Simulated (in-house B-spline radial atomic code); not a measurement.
# Fm²⁵⁺: excited configurations

Wanted: excitation energies of Fm²⁵⁺ as differences of total energies (ΔSCF).

The numbers are computed with in-house B-spline radial atomic code version 1 (Dirac-Hartree-Fock, average of configuration, Fermi nucleus, basis-set limit), except any that are marked as measured or tabulated.

## Step 1: The system

| Quantity | Value |
| --- | --- |
| element | fermium (Z = 100) |
| charge | +25 |
| electrons | 75 |
| configuration | [Xe] 4f14 5d7 |
| Hamiltonian | Dirac-Coulomb |
| nucleus | Fermi, rms radius 5.885 fm |

Outer shells as boxes (Hund's rule):

[Xe] 4f14 5d7
```
[Xe] core
4f [↑↓][↑↓][↑↓][↑↓][↑↓][↑↓][↑↓]
5d [↑↓][↑↓][↑ ][↑ ][↑ ]
```

The boxes draw the filling by Hund's rule, which heavy ions in jj coupling don't follow; these runs average over all states of the configuration.

Settings, as recorded:

```ini
Z = 100
electrons = 75.0
configuration = [Xe] 4f14 5d7
hamiltonian = dirac
method = hf
spin_polarised = False
nucleus = fermi
rms_radius = 5.885171946257791
mass_number = 257
atomic_mass = 257.095105419
speed_of_light = 137.035999084
```

The reference is known from an earlier run: -34632.146196 hartree in all. Up to eight levels, counted from the top:

| orbital | occupation | energy (eV) | <r> (bohr) |
| --- | --- | --- | --- |
| 4d5/2 | 6 | -1655.93 | 0.3164 |
| 4f5/2 | 6 | -1243.92 | 0.2980 |
| 4f7/2 | 8 | -1224.86 | 0.3030 |
| 5s1/2 | 2 | -1067.29 | 0.5529 |
| 5p1/2 | 2 | -978.56 | 0.5645 |
| 5p3/2 | 4 | -868.26 | 0.6263 |
| 5d3/2 | 2.8 | -734.81 | 0.6571 |
| 5d5/2 | 4.2 | -716.44 | 0.6752 |

## Step 2: Run with [Xe] 4f13 5d7 6s1

Changes to the settings of step 1:

```diff
@@ -2,3 +2,3 @@
 electrons = 75.0
-configuration = [Xe] 4f14 5d7
+configuration = [Xe] 4f13 5d7 6s1
 hamiltonian = dirac
```

Results of the run (chosen fields of its result record, rounded):

```text
status: converged
iterations: 9
energy [hartree]: {"total": -34607.8255887, "kinetic": 44585.0974925, "nuclear": -89507.5075171, "coulomb": 10827.2425591, "exact_exchange": -512.658123148}
breit [hartree]: {"gaunt": 57.1396, "retardation": -5.952722, "frequency_dependence": -1.509965}
qed [hartree]: {"self_energy": 49.2498, "uehling": -14.08962, "wichmann_kroll": 0.818314}
recoil [hartree]: 0.04025248
total_with_corrections [hartree]: -34522.1299375
orbitals [hartree, bohr; first row names the columns]:
  - ["name", "occ", "eps", "<r>"]
  - ["1s1/2", 2.0, -5281.4757, 0.012005]
  - ["2s1/2", 2.0, -1047.092, 0.049465]
  - ["2p1/2", 2.0, -1012.7022, 0.039568]
  - ["2p3/2", 4.0, -797.68762, 0.050915]
  - ["3s1/2", 2.0, -293.29203, 0.12922]
  - ["3p1/2", 2.0, -277.55608, 0.12084]
  - ["3p3/2", 4.0, -226.41981, 0.14098]
  - ["3d3/2", 4.0, -202.17057, 0.12114]
  - ["3d5/2", 6.0, -192.41689, 0.12693]
  - ["4s1/2", 2.0, -97.691836, 0.27745]
  - ["4p1/2", 2.0, -90.348212, 0.27441]
  - ["4p3/2", 4.0, -76.094195, 0.31087]
  - ["4d3/2", 4.0, -64.564098, 0.30429]
  - ["4d5/2", 6.0, -61.999938, 0.31477]
  - ["5s1/2", 2.0, -39.904872, 0.54828]
  - ["5p1/2", 2.0, -36.601322, 0.55957]
  - ["5p3/2", 4.0, -32.452175, 0.62086]
  - ["4f5/2", 5.5714, -46.986932, 0.29549]
  - ["4f7/2", 7.4286, -46.275647, 0.30037]
  - ["5d3/2", 2.8, -27.503464, 0.64953]
  - ["5d5/2", 4.2, -26.80787, 0.66739]
  - ["6s1/2", 1.0, -20.708798, 0.96423]
sum_r [bohr^k]: {"-1": 895.3708, "1": 22.3316, "2": 11.15122}
energy_minus_base [hartree]: 24.320607
energy_minus_base_with_corrections [hartree]: 24.3575175
```

It took 1.4 s on 1 thread, shared host.

energy_minus_base is the energy less that of the reference run.

Radial density 4πr²n(r) and radial functions P(r) = rR(r):

| r (bohr) | 4πr²n | 4f7/2 | 5d5/2 | 6s1/2 |
| --- | --- | --- | --- | --- |
| 0.00129 | 49.03 | 0.0000 | 0.0001 | 0.1451 |
| 0.00195 | 75.99 | 0.0000 | 0.0002 | 0.1758 |
| 0.00295 | 109.9 | 0.0000 | 0.0006 | 0.2017 |
| 0.00447 | 143.7 | 0.0000 | 0.0018 | 0.2103 |
| 0.00676 | 162.8 | 0.0001 | 0.0057 | 0.1812 |
| 0.0102 | 156.4 | 0.0006 | 0.0168 | 0.0912 |
| 0.0155 | 141.4 | 0.0027 | 0.0478 | -0.0717 |
| 0.0234 | 161.6 | 0.0113 | 0.1227 | -0.2515 |
| 0.0354 | 197.3 | 0.0443 | 0.2767 | -0.2964 |
| 0.0536 | 171.9 | 0.1534 | 0.5041 | -0.0296 |
| 0.0812 | 175.0 | 0.4475 | 0.6280 | 0.3828 |
| 0.123 | 182.3 | 1.0289 | 0.2629 | 0.2415 |
| 0.186 | 122.9 | 1.7168 | -0.5888 | -0.4909 |
| 0.281 | 137.5 | 1.8894 | -0.7703 | -0.2390 |
| 0.425 | 59.73 | 1.2091 | 0.5221 | 0.8058 |
| 0.644 | 36.37 | 0.3700 | 1.4770 | -0.1185 |
| 0.974 | 7.804 | 0.0407 | 0.7761 | -1.3028 |
| 1.47 | 0.3486 | 0.0010 | 0.1012 | -0.5210 |
| 2.23 | 0.0008460 | 0.0000 | 0.0018 | -0.0287 |
| 3.37 | 1.490e-08 | 0.0000 | 0.0000 | -0.0001 |

Clear maxima of the radial density (full grid of the record): 0.0068, 0.035, 0.100, 0.23 bohr.

X-ray form factor of the spherical density:

| sinθ/λ (1/Å) | f (electrons) |
| --- | --- |
| 0 | 75.000 |
| 0.1 | 74.188 |
| 0.2 | 71.862 |
| 0.3 | 68.324 |
| 0.4 | 63.987 |
| 0.6 | 54.560 |
| 0.8 | 46.015 |
| 1 | 39.177 |
| 1.4 | 29.547 |
| 1.8 | 22.902 |
| 2.5 | 15.950 |
| 4 | 10.280 |
| 6 | 5.887 |

## Step 3: Configuration [Kr] 4d9 4f14 5s2 5p6 5d8

Changes to the settings of step 2:

```diff
@@ -2,3 +2,3 @@
 electrons = 75.0
-configuration = [Xe] 4f13 5d7 6s1
+configuration = [Kr] 4d9 4f14 5s2 5p6 5d8
 hamiltonian = dirac
```

Results of the run:

```text
status: converged
iterations: 9
energy [hartree]: {"total": -34597.345842, "kinetic": 44565.4518166, "nuclear": -89504.7793905, "coulomb": 10855.3701878, "exact_exchange": -513.388455846}
breit [hartree]: {"gaunt": 57.06399, "retardation": -5.941667, "frequency_dependence": -1.50972}
qed [hartree]: {"self_energy": 49.22289, "uehling": -14.08257, "wichmann_kroll": 0.8179341}
recoil [hartree]: 0.04024583
total_with_corrections [hartree]: -34511.7347424
orbitals [hartree, bohr; first row names the columns]:
  - ["name", "occ", "eps", "<r>"]
  - ["1s1/2", 2.0, -5281.4209, 0.012005]
  - ["2s1/2", 2.0, -1046.8862, 0.04946]
  - ["2p1/2", 2.0, -1012.5415, 0.039563]
  - ["2p3/2", 4.0, -797.47609, 0.050907]
  - ["3s1/2", 2.0, -292.81896, 0.12921]
  - ["3p1/2", 2.0, -277.11172, 0.12082]
  - ["3p3/2", 4.0, -225.95253, 0.14096]
  - ["3d3/2", 4.0, -201.73433, 0.12124]
  - ["3d5/2", 6.0, -191.9696, 0.12705]
  - ["4s1/2", 2.0, -97.192396, 0.27761]
  - ["4p1/2", 2.0, -89.837237, 0.27453]
  - ["4p3/2", 4.0, -75.606795, 0.3111]
  - ["4d3/2", 3.6, -64.201125, 0.30337]
  - ["4d5/2", 5.4, -61.645048, 0.31377]
  - ["4f5/2", 6.0, -46.499276, 0.29606]
  - ["4f7/2", 8.0, -45.79144, 0.30095]
  - ["5s1/2", 2.0, -39.606057, 0.55001]
  - ["5p1/2", 2.0, -36.347056, 0.56127]
  - ["5p3/2", 4.0, -32.229841, 0.62242]
  - ["5d3/2", 3.2, -27.250569, 0.65318]
  - ["5d5/2", 4.8, -26.559919, 0.67131]
sum_r [bohr^k]: {"-1": 895.3434, "1": 22.06063, "2": 10.65853}
energy_minus_base [hartree]: 34.8003537
energy_minus_base_with_corrections [hartree]: 34.7527127
```

Wall time 1.2 s (1 thread, shared host).

## Step 4: Configuration [Kr] 4d10 4f14 5s2 5p5 5d7 6s1

Changes to the settings of step 3:

```diff
@@ -2,3 +2,3 @@
 electrons = 75.0
-configuration = [Kr] 4d9 4f14 5s2 5p6 5d8
+configuration = [Kr] 4d10 4f14 5s2 5p5 5d7 6s1
 hamiltonian = dirac
```

Results of the run:

```text
status: converged
iterations: 9
energy [hartree]: {"total": -34619.53762, "kinetic": 44587.4533151, "nuclear": -89576.3726779, "coulomb": 10884.0358269, "exact_exchange": -514.654084073}
breit [hartree]: {"gaunt": 57.08783, "retardation": -5.943762, "frequency_dependence": -1.506066}
qed [hartree]: {"self_energy": 49.23307, "uehling": -14.08703, "wichmann_kroll": 0.8181416}
recoil [hartree]: 0.04024661
total_with_corrections [hartree]: -34533.8951937
orbitals [hartree, bohr; first row names the columns]:
  - ["name", "occ", "eps", "<r>"]
  - ["1s1/2", 2.0, -5280.7236, 0.012005]
  - ["2s1/2", 2.0, -1046.1616, 0.049461]
  - ["2p1/2", 2.0, -1011.8055, 0.039565]
  - ["2p3/2", 4.0, -796.74667, 0.05091]
  - ["3s1/2", 2.0, -292.22012, 0.12923]
  - ["3p1/2", 2.0, -276.48968, 0.12085]
  - ["3p3/2", 4.0, -225.35868, 0.14102]
  - ["3d3/2", 4.0, -201.12633, 0.12116]
  - ["3d5/2", 6.0, -191.36959, 0.12696]
  - ["4s1/2", 2.0, -96.87892, 0.27809]
  - ["4p1/2", 2.0, -89.535108, 0.27535]
  - ["4p3/2", 4.0, -75.376626, 0.31224]
  - ["4d3/2", 4.0, -63.867439, 0.30547]
  - ["4d5/2", 6.0, -61.327951, 0.3161]
  - ["4f5/2", 6.0, -46.193506, 0.29759]
  - ["4f7/2", 8.0, -45.492414, 0.30259]
  - ["5s1/2", 2.0, -39.485027, 0.55088]
  - ["5p1/2", 1.6667, -36.291269, 0.56245]
  - ["5p3/2", 3.3333, -32.213756, 0.62399]
  - ["5d3/2", 2.8, -27.251797, 0.65446]
  - ["5d5/2", 4.2, -26.567163, 0.67227]
  - ["6s1/2", 1.0, -20.616594, 0.96824]
sum_r [bohr^k]: {"-1": 896.0594, "1": 22.14039, "2": 10.97443}
energy_minus_base [hartree]: 12.6085757
energy_minus_base_with_corrections [hartree]: 12.5922614
```

Run time: 1.3 s. Hardware: 1 thread, shared host.

## Step 5: Configuration [Kr] 4d9 4f14 5s2 5p6 5d7 6s1

Changes to the settings of step 4:

```diff
@@ -2,3 +2,3 @@
 electrons = 75.0
-configuration = [Kr] 4d10 4f14 5s2 5p5 5d7 6s1
+configuration = [Kr] 4d9 4f14 5s2 5p6 5d7 6s1
 hamiltonian = dirac
```

Results of the run:

```text
status: converged
iterations: 9
energy [hartree]: {"total": -34591.2411753, "kinetic": 44565.5264757, "nuclear": -89471.5123823, "coulomb": 10826.3335815, "exact_exchange": -511.588850276}
breit [hartree]: {"gaunt": 57.06565, "retardation": -5.941001, "frequency_dependence": -1.50938}
qed [hartree]: {"self_energy": 49.24826, "uehling": -14.09024, "wichmann_kroll": 0.8183488}
recoil [hartree]: 0.04025019
total_with_corrections [hartree]: -34505.6092864
orbitals [hartree, bohr; first row names the columns]:
  - ["name", "occ", "eps", "<r>"]
  - ["1s1/2", 2.0, -5281.843, 0.012005]
  - ["2s1/2", 2.0, -1047.3465, 0.04946]
  - ["2p1/2", 2.0, -1012.9913, 0.039563]
  - ["2p3/2", 4.0, -797.92844, 0.050906]
  - ["3s1/2", 2.0, -293.25192, 0.1292]
  - ["3p1/2", 2.0, -277.53943, 0.12081]
  - ["3p3/2", 4.0, -226.37296, 0.14095]
  - ["3d3/2", 4.0, -202.15909, 0.12123]
  - ["3d5/2", 6.0, -192.39225, 0.12704]
  - ["4s1/2", 2.0, -97.585021, 0.27752]
  - ["4p1/2", 2.0, -90.21766, 0.27447]
  - ["4p3/2", 4.0, -75.980732, 0.31101]
  - ["4d3/2", 3.6, -64.567665, 0.30381]
  - ["4d5/2", 5.4, -62.009423, 0.31423]
  - ["4f5/2", 6.0, -46.873409, 0.29579]
  - ["4f7/2", 8.0, -46.164517, 0.30067]
  - ["5s1/2", 2.0, -39.894371, 0.54842]
  - ["5p1/2", 2.0, -36.591597, 0.55973]
  - ["5p3/2", 4.0, -32.444213, 0.62099]
  - ["5d3/2", 2.8, -27.492016, 0.65028]
  - ["5d5/2", 4.2, -26.796474, 0.6682]
  - ["6s1/2", 1.0, -20.705722, 0.96436]
sum_r [bohr^k]: {"-1": 895.0109, "1": 22.32719, "2": 11.15126}
energy_minus_base [hartree]: 40.9050204
energy_minus_base_with_corrections [hartree]: 40.8781687
```

Wall time 1.3 s (1 thread, shared host).

## Step 6: [Kr] 4d10 4f14 5s2 5p5 5d7 6g1

Changes to the settings of step 5:

```diff
@@ -2,3 +2,3 @@
 electrons = 75.0
-configuration = [Kr] 4d9 4f14 5s2 5p6 5d7 6s1
+configuration = [Kr] 4d10 4f14 5s2 5p5 5d7 6g1
 hamiltonian = dirac
```

Results of the run:

```text
status: converged
iterations: 9
energy [hartree]: {"total": -34609.3473422, "kinetic": 44571.2476341, "nuclear": -89527.9299805, "coulomb": 10861.686705, "exact_exchange": -514.351700813}
breit [hartree]: {"gaunt": 57.06542, "retardation": -5.941058, "frequency_dependence": -1.506594}
qed [hartree]: {"self_energy": 49.21011, "uehling": -14.08015, "wichmann_kroll": 0.8177713}
recoil [hartree]: 0.04023614
total_with_corrections [hartree]: -34523.7416069
orbitals [hartree, bohr; first row names the columns]:
  - ["name", "occ", "eps", "<r>"]
  - ["1s1/2", 2.0, -5281.1302, 0.012005]
  - ["2s1/2", 2.0, -1046.5203, 0.049461]
  - ["2p1/2", 2.0, -1012.1792, 0.039564]
  - ["2p3/2", 4.0, -797.11077, 0.050909]
  - ["3s1/2", 2.0, -292.53826, 0.12923]
  - ["3p1/2", 2.0, -276.81907, 0.12085]
  - ["3p3/2", 4.0, -225.6808, 0.14101]
  - ["3d3/2", 4.0, -201.45686, 0.12115]
  - ["3d5/2", 6.0, -191.69795, 0.12695]
  - ["4s1/2", 2.0, -97.152027, 0.27809]
  - ["4p1/2", 2.0, -89.820238, 0.2753]
  - ["4p3/2", 4.0, -75.655115, 0.31217]
  - ["4d3/2", 4.0, -64.151193, 0.30539]
  - ["4d5/2", 6.0, -61.609955, 0.31601]
  - ["4f5/2", 6.0, -46.48159, 0.29748]
  - ["4f7/2", 8.0, -45.779679, 0.30247]
  - ["5s1/2", 2.0, -39.713684, 0.55088]
  - ["5p1/2", 1.6667, -36.540242, 0.56206]
  - ["5p3/2", 3.3333, -32.454636, 0.6229]
  - ["5d3/2", 2.8, -27.494325, 0.65316]
  - ["5d5/2", 4.2, -26.806421, 0.67078]
  - ["6g7/2", 0.44444, -10.425132, 1.454]
  - ["6g9/2", 0.55556, -10.415198, 1.4564]
sum_r [bohr^k]: {"-1": 895.5748, "1": 22.6102, "2": 12.33401}
energy_minus_base [hartree]: 22.7988535
energy_minus_base_with_corrections [hartree]: 22.7458482
```

Run time: 1.5 s. Hardware: 1 thread, shared host.

## Step 7: All configurations in order

| net move | configuration | energy above the reference (eV) | with Breit, QED, recoil (eV) | largest <r> (bohr) |
| --- | --- | --- | --- | --- |
| 5p → 6s | [Kr] 4d10 4f14 5s2 5p5 5d7 6s1 | 343.10 | 342.65 | 0.968 |
| 5p → 6g | [Kr] 4d10 4f14 5s2 5p5 5d7 6g1 | 620.39 | 618.95 | 1.46 |
| 4f → 6s | [Xe] 4f13 5d7 6s1 | 661.80 | 662.80 | 0.964 |
| 4d → 5d | [Kr] 4d9 4f14 5s2 5p6 5d8 | 946.97 | 945.67 | 0.671 |
| 4d → 6s | [Kr] 4d9 4f14 5s2 5p6 5d7 6s1 | 1113.08 | 1112.35 | 0.964 |

Quantum defects of the promoted electron, δ = n − ζ/√(−2ε) with ζ = 26 and ε its orbital energy in hartree:

| promotion | δ |
| --- | --- |
| 5p → 6s | 1.951 |
| 5p → 6g | 0.304 |
| 4f → 6s | 1.960 |
| 4d → 6s | 1.960 |

**Reading.** The energies run from 343.10 eV (5p → 6s) to 1113.08 eV (4d → 6s). 2 of them lie more than 2 % above the ionisation threshold that Koopmans' theorem gives (716.44 eV), where such states can decay by emitting an electron. Two partly filled shells share a symmetry and can mix in the average, which may lower the energy, for: 4d → 5d; 4d → 6s. These are averages over configurations, without correlation, not spectroscopic levels.
